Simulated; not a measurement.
**Pm in [Xe] 4f5 6s2: an all-electron calculation**

Wanted: eigenvalues, radial structure and energy terms of neutral promethium.

The numbers are computed with a radial shooting solver on a logarithmic mesh, Libxc functionals (Dirac Kohn-Sham, PBEsol, spin-unpolarised, spherical densities, point nucleus; open shells are shared between the two j in proportion to 2j + 1), except any that are marked as measured or tabulated.

**1. The system**

* element: promethium (Z = 61)
* charge: 0
* electrons: 61
* configuration: [Xe] 4f5 6s2

The outer shells:

Pm
```
[Xe] core
4f [↑ ][↑ ][↑ ][↑ ][↑ ][  ][  ]
6s [↑↓]
```

**2. The run**

The run's settings:

```text
Z 61
configuration [Xe] 4f5 6s2
relativity Dirac
functional pbe_sol,pbe_sol
spin unpolarised
j_filling average
nucleus point
c 137.035999084
```

What does the calculation give?

The runs gave:

```
                        quantity                   value
                    total energy     -10023.5243 hartree
exchange-correlation share of it                  2.25 %
                            −T/E                  1.0814
          highest occupied level        4f7/2, -1.984 eV
    most extended occupied level  6s1/2, <r> = 4.36 bohr
 radius at density 0.001 e/bohr³               5.32 bohr
    maxima of the radial density                       4
         ionisation energy, NIST         5.582 (exp.) eV
```

What this shows: The radial density shows 4 maxima for 6 occupied principal shells; where shells overlap, one shows as a shoulder or not at all. Relativity lifts −T/E to 1.081. Minus the highest eigenvalue, 1.984 eV, is 36 % of the tabulated ionisation energy (5.582 eV); the potential of a semilocal functional falls off too fast, so its top eigenvalue is too shallow. Spin polarisation and multiplet splitting are left out. Sharing an open shell by 2j + 1 raises it above the true ground level by a part of the spin-orbit splitting, which enters the differences from NIST.

**Sources of the measured values.**

NIST reports: ionisation energy of Pm 5.58187 eV.

The run behind this took 0.16 s of wall time on one thread (processor not recorded).
